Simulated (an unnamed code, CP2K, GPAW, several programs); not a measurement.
CaTiN2 (Pmmn): methods side by side

An 8-atom cell of CaTiN2 from a published structure, relaxed with r2SCAN in the unnamed code, was computed with several methods. It is orthorhombic, Pmmn (No. 59); a = 3.637 Å, b = 3.902 Å, c = 7.530 Å in the conventional setting, 13.36 Å³ an atom. Ca is surrounded by 5 N at 2.37–2.67 Å; Ti is surrounded by 5 N at 1.83–2.02 Å and 4 Ti at 3.01 Å; N is surrounded by 4 Ti at 2.02 Å; N is surrounded by 1 Ti at 1.83 Å and 5 Ca at 2.37–2.67 Å. Spin-unpolarised calculation; the starting structure is a published one, and the numbers are computed.

```xyz
8
Lattice="3.6369 0.0000 0.0000 0.0000 3.9021 0.0000 0.0000 0.0000 7.5297" Properties=species:S:1:pos:R:3 pbc="T T T"
Ca    0.0000    1.9511    6.3981
Ca    1.8185    0.0000    1.1317
Ti    0.0000    1.9511    3.0678
Ti    1.8185    0.0000    4.4619
N     1.8185    1.9511    3.9473
N     0.0000    0.0000    3.5824
N     0.0000    1.9511    1.2335
N     1.8185    0.0000    6.2962
```

Gaps and times are for a single point on this cell; volume and bulk modulus come from each method's own relaxation or energy curve at fixed shape, which is too stiff where a cell has free coordinates or axes. Times are rough, from shared hosts (Arm Neoverse V2), and each method has its own mesh and cell size. A double dagger marks a value from a curve with shape and coordinates held. Gaps from k meshes are read at a limited set of points (mesh, symmetry points, PBE's band edges), so each method's own least gap may be somewhat smaller. Minimal bases can be far off for gaps. GLLB-SC's gap includes the derivative discontinuity. d marks a direct gap, i an indirect one (no mark: not told apart), a dash a value that wasn't computed or didn't pass its checks.

| method | kind | gap (eV) | own volume (Å³/atom) | bulk modulus (GPa) | atoms computed | processor time |
| --- | --- | --- | --- | --- | --- | --- |
| light PBE (260 eV, its own mesh) | light plane-wave | 0.74 i | – | – | 8 | 2.3 s |
| PBE | semilocal | 0.77 d | 13.55 | 150‡ | 8 | 17 s |
| PBE/SZV (CP2K) | small basis | 0.08 d | 14.08‡ | 143‡ | 8 | – |
| r2SCAN | semilocal | 1.10 d | 13.36 | 162‡ | 8 | 41 s |
| PBE/DZVP (CP2K) | small basis | 0.71 d | 13.62‡ | 149‡ | 8 | – |
| GLLB-SC (GPAW) | model potential | 1.88 | – | – | 8 | – |

Against r2SCAN (1.10 eV) the nearest gap at the points sampled is that of PBE (-0.33 eV) and the farthest that of PBE/SZV (CP2K) (-1.02 eV). r2SCAN is only a yardstick of convenience: semilocal gaps usually lie below measured ones, which GLLB-SC and hybrids aim to mend.

Volumes against r2SCAN's: PBE +1.5 %.
